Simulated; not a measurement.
**CaF2: stress in a strained cell**

Aim: deform CaF2 (zz strain of -3 %) and compute stress, forces and field gradients with LAPW, PAW and all-electron datasets made for the crystal.

Computed with an electronic-structure code (DFT PBEsol, scalar-relativistic, unless a step's input says otherwise).

**1. The structure to begin with**

Symmetry: Fm-3m, No. 225, cubic system. The conventional cell has a = 5.463 Å, b = 5.463 Å, c = 5.463 Å, α = 90.00°, β = 90.00°, γ = 90.00°. Ca (site symmetry m-3m) is surrounded by 8 F at 2.37 Å. F (site symmetry -43m) is surrounded by 4 Ca at 2.37 Å.

Coordinates:

```cif
data_structure
_symmetry_space_group_name_H-M 'Fm-3m'
_symmetry_Int_Tables_number 225
_cell_length_a 5.4625
_cell_length_b 5.4625
_cell_length_c 5.4625
_cell_angle_alpha 90.000
_cell_angle_beta 90.000
_cell_angle_gamma 90.000
_cell_volume 163.00
loop_
_atom_site_label
_atom_site_type_symbol
_atom_site_symmetry_multiplicity
_atom_site_Wyckoff_symbol
_atom_site_fract_x
_atom_site_fract_y
_atom_site_fract_z
_atom_site_occupancy
Ca1 Ca 4 a 0.00000 0.00000 0.00000 1
F1 F 8 c 0.25000 0.75000 0.75000 1
```

The file gives the conventional cell by its symmetry; the runs use the cell typed in the input.

Atoms are numbered in the order of the input: Ca1, F2, F3.

**2. After the deformation**

Space group Fm-3m before, I4/mmm after.

**3. All-electron LAPW**

Contents of input.yaml:

```yaml
crystal:
  lattice:
    - [0.0, 2.73125, 2.6493125]
    - [2.73125, 0.0, 2.6493125]
    - [2.73125, 2.73125, 0.0]
  atoms:
    - { symbol: Ca, position: [0.0, 0.0, 0.0] }
    - { symbol: F, position: [0.25, 0.25, 0.25] }
    - { symbol: F, position: [0.75, 0.75, 0.75] }
kpoints:
  mp_grid: { grid: [8, 8, 8] }
  band_path:
    path:
      - [0.0, 0.0, 0.0]
      - [0.0, 0.5, 0.5]
      - [0.25, 0.75, 0.5]
      - [0.0, 0.5, 0.0]
      - [0.0, 0.0, 0.0]
      - [0.5, 0.5, 0.0]
      - [0.3828515251, 0.6171484749, 0.0]
      - [-0.3828515251, 0.3828515251, 0.0]
      - [0.0, 0.0, 0.0]
    npoints: 5
scf:
  occupations: { method: fermi_dirac, width: 0.02 }
hamiltonian:
  xc: pbesol
  pseudopotentials: { kind: all_electron, lapw: { basis_error: 0.001 } }
output:
  forces: true
  stress: true
  eigenvalues: true
```

The run is started by

```
$ dft run input.yaml --threads 1 --pin off --max-ram 6144MiB --backend cpu --events-out ev --progress --plain --runs-dir out
```

Output, shortened:

```text
LAPW: plane waves up to 8.343 Å⁻¹, error target 1.0e-3 eV per atom; small_component_spin mean_spin; F in spheres of 1.145 Å, 7 of its electrons in bands, Dirac shells []; Ca in spheres of 1.197 Å, 18 of its electrons in bands, Dirac shells []
[...]
Pseudopotentials: kind: all_electron
Pseudopotential: Ca, LAPW, valence charge 18, Koelling and Harmon's equation, gaussian nucleus
Pseudopotential: F, LAPW, valence charge 7, Koelling and Harmon's equation, gaussian nucleus
Functional definition: PBEsol
[...]
Crystal: 3 atoms, lattice volume = 39.526 Å³
Basis set: ecut = 265.2045166181167 eV, 387 PW (Γ), exchange–correlation at level 2
Bands: 20, of which v1, the nominal top of the filled ones, is band 16 counted from 1 (15 counted from 0)
Symmetry: 16 space group operations
Space group: I4/mmm (ITA 139), of the structure as read, at distance tolerance 3.4e-5 Å
k-points: 59 of 512
[...]
SCF iter   1: F=—  HF=-23920.474198 eV  |F-HF|=—  |Δ(HF+E_count)|=         —  Δρ=4.70e-2  dr2=1.04e0  ethr=3.24e-3  ⟨swp⟩=2.1  Hψ=7667  notcnv=0
[...]
SCF iter   8: F=-23919.357205 eV  HF=-23919.357205 eV  |F-HF|=6.48e-9  |Δ(HF+E_count)|=   3.19e-7  Δρ=2.49e-6  dr2=3.40e-9  ethr=1.12e-9  ⟨swp⟩=2.0  Hψ=3599  notcnv=0
[...]
NSCF: frozen V_eff on 41 k-points
SCF converged after 8 iterations
Free energy (F): -23919.357205 eV
[...]
E sigma→0 (E₀):  -23919.357205 eV
Fermi energy:    7.529941 eV
[...]
--- Forces (eV/Å), atoms counted from 1 ---
  atom   1  Ca     0.00000000     0.00000000    -0.00000000
  atom   2  F      0.00000000     0.00000000     0.00000000
  atom   3  F      0.00000000     0.00000000     0.00000000
[...]
--- Stress (GPa, compression-positive) ---
       -0.583796       0.000000       0.000000
        0.000000      -0.583796       0.000000
        0.000000       0.000000       3.082806
  P = ⅓ Tr σ = 0.6384 GPa (6.384 kbar)
--- Band table (eV; the first three rows and the last of 59) ---
  k-point 0: bands = ["-398.2983", "-318.9966", "-318.9943", "-318.9943", "-31.8495", "-16.0592", "-15.2200", "-12.8761", "-12.8688", "-12.8688", "1.5434", "1.6265", "1.6265", "3.4989", "3.4989", "3.7199", "11.0945", "12.9636", "13.1875", "15.2515"]
[...]
```

Wall time 16 s (1 thread of Arm Neoverse V1, shared host); peak memory 0.35 GiB.

This run gives: pressure 0.64 GPa; gap 7.14 eV, indirect from M to Γ.

**4. Frozen-core PAW**

Contents of input.yaml:

```yaml
crystal:
  lattice:
    - [0.0, 2.73125, 2.6493125]
    - [2.73125, 0.0, 2.6493125]
    - [2.73125, 2.73125, 0.0]
  atoms:
    - { symbol: Ca, position: [0.0, 0.0, 0.0] }
    - { symbol: F, position: [0.25, 0.25, 0.25] }
    - { symbol: F, position: [0.75, 0.75, 0.75] }
kpoints:
  mp_grid: { grid: [8, 8, 8] }
scf:
  occupations: { method: fermi_dirac, width: 0.02 }
hamiltonian:
  xc: pbesol
  pseudopotentials: { kind: paw }
output:
  forces: true
  stress: true
  eigenvalues: true
  efg: { contact_densities: true }
```

The run is started by

```
$ dft run input.yaml --threads 1 --pin off --max-ram 6144MiB --backend cpu --events-out ev --progress --plain --runs-dir out
```

Output, shortened:

```text
[...]
Pseudopotentials: kind: paw
Pseudopotential: Ca, paw, valence charge 10, recommended cutoff 420 eV (normal)
Pseudopotential: F, paw, valence charge 7, recommended cutoff 420 eV (normal)
[... 1 set-up line as earlier in the session ...]
[...]
Crystal: 3 atoms, lattice volume = 39.526 Å³
Basis set: ecut = 420 eV, 757 PW (Γ), exchange–correlation on 54×54×54 points (8 copies of the dense FFT grid, shifted against one another)
Bands: 16, of which v1, the nominal top of the filled ones, is band 12 counted from 1 (11 counted from 0)
[... 2 set-up lines as earlier in the session ...]
k-points: 59 of 512
[...]
SCF iter   1: F=—  HF=-3400.892553 eV  |F-HF|=—  |Δ(HF+E_count)|=         —  Δρ=1.36e-2  dr2=4.56e-2  ethr=1.77e-3  ⟨swp⟩=6.7  Hψ=5910  notcnv=0
[...]
--- Stress (GPa, compression-positive) ---
       -0.577110       0.000000       0.000000
        0.000000      -0.577110       0.000000
        0.000000       0.000000       3.092936
  P = ⅓ Tr σ = 0.6462 GPa (6.462 kbar)
--- PAW observables at the nuclei: V_zz in 10²¹ V/m², potentials from the cell's mean, atoms counted from 1 ---
  atom   1  Ca V_zz =    +0.449063   η = 0.0000   by run symmetry: allowed
            electrostatic potential = -2214.363872 V   contact ρ = 41137.202582 e/Å³
  atom   2  F  V_zz =    -0.690443   η = 0.0000   by run symmetry: allowed
            electrostatic potential = -737.554550 V   contact ρ = 3108.712805 e/Å³
  atom   3  F  V_zz =    -0.690443   η = 0.0000   by run symmetry: allowed
            electrostatic potential = -737.554550 V   contact ρ = 3108.712805 e/Å³
--- Band table (eV; the first three rows and the last of 59) ---
  k-point 0: bands = ["-32.1697", "-16.3820", "-15.5432", "-13.2010", "-13.1932", "-13.1932", "1.2220", "1.3050", "1.3050", "3.1770", "3.1770", "3.3983", "10.7817", "12.6418", "12.8654", "14.9300"]
[...]
```

It took 3 s on 1 thread of Arm Neoverse V1, shared host; peak memory 0.33 GiB.

This run gives: pressure 0.65 GPa; gap on the k mesh 7.15 eV; Vzz Ca1 0.45 (η = 0.00), F2 -0.69 (η = 0.00) (10²¹ V/m²).

**5. All-electron PAW on datasets made for the crystal**

input.yaml, as its differences from that of step 4:

```diff
@@ -15,3 +15,3 @@
   xc: pbesol
-  pseudopotentials: { kind: paw }
+  pseudopotentials: { kind: all_electron, datasets: crystal }
 output:
```

The run is started by

```
$ dft run input.yaml --threads 1 --pin off --max-ram 6144MiB --backend cpu --events-out ev --progress --plain --runs-dir out
```

Output, shortened:

```text
[...]
[... 1 set-up line as earlier in the session ...]
Pseudopotential: Ca, paw, valence charge 10, recommended cutoff 320 eV (normal), Koelling and Harmon's equation, gaussian nucleus
Pseudopotential: F, paw, valence charge 7, recommended cutoff 320 eV (normal), Koelling and Harmon's equation, gaussian nucleus
[... 1 set-up line as earlier in the session ...]
[...]
Crystal: 3 atoms, lattice volume = 39.526 Å³
Basis set: ecut = 320 eV, 531 PW (Γ), exchange–correlation on 48×48×48 points (8 copies of the dense FFT grid, shifted against one another)
Bands: 16, of which v1, the nominal top of the filled ones, is band 12 counted from 1 (11 counted from 0)
[... 2 set-up lines as earlier in the session ...]
k-points: 59 of 512
[...]
--- Stress (GPa, compression-positive) ---
       -0.581221       0.000000       0.000000
        0.000000      -0.581221       0.000000
        0.000000      -0.000000       3.085934
  P = ⅓ Tr σ = 0.6412 GPa (6.412 kbar)
--- PAW observables at the nuclei: V_zz in 10²¹ V/m², potentials from the cell's mean, atoms counted from 1 ---
  atom   1  Ca V_zz =    +0.448281   η = 0.0000   by run symmetry: allowed
            electrostatic potential = -2212.989499 V   contact ρ = 41181.174966 e/Å³
  atom   2  F  V_zz =    -0.687464   η = 0.0000   by run symmetry: allowed
            electrostatic potential = -736.727076 V   contact ρ = 3109.696855 e/Å³
  atom   3  F  V_zz =    -0.687464   η = 0.0000   by run symmetry: allowed
            electrostatic potential = -736.727076 V   contact ρ = 3109.696855 e/Å³
--- Band table (eV; the first three rows and the last of 59) ---
  k-point 0: bands = ["-31.8498", "-16.0591", "-15.2199", "-12.8764", "-12.8690", "-12.8690", "1.5434", "1.6266", "1.6266", "3.4989", "3.4989", "3.7199", "11.0940", "12.9632"]
[...]
```

Wall time 6.8 s (1 thread of Arm Neoverse V1, shared host); peak memory 0.42 GiB.

This run gives: pressure 0.64 GPa; gap on the k mesh 7.14 eV; Vzz Ca1 0.45 (η = 0.00), F2 -0.69 (η = 0.00) (10²¹ V/m²).

**6. Side by side**

Stress (GPa, compression positive):

```
          method     xx     yy    zz    yz    xz    xy
            LAPW  -0.58  -0.58  3.08  0.00  0.00  0.00
             PAW  -0.58  -0.58  3.09  0.00  0.00  0.00
crystal datasets  -0.58  -0.58  3.09  0.00  0.00  0.00
```

| method | pressure (GPa) | gap on the k mesh (eV) | Vzz Ca1 (10²¹ V/m²) | Vzz F2 (10²¹ V/m²) | SCF cycles, all passes |
| --- | --- | --- | --- | --- | --- |
| LAPW | 0.64 | 7.14 | – | – | 8 |
| PAW | 0.65 | 7.15 | 0.45 | -0.69 | 6 |
| crystal datasets | 0.64 | 7.14 | 0.45 | -0.69 | 7 |

**7. Outcome**

| quantity | value |
| --- | --- |
| pressure | LAPW 0.64, PAW 0.65, crystal datasets 0.64 GPa |
| largest shear or deviatoric stress (LAPW) | 2.44 GPa |

**Reading.** The largest part of the stress beyond the pressure is 2.44 GPa in size, in the zz component; the atoms are carried along and not relaxed. No run of the undeformed cell stands beside it, so the pressure holds what the given cell had before the change. PAW: stress within 0.01 GPa of LAPW. Crystal datasets: stress within 0.01 GPa of LAPW.
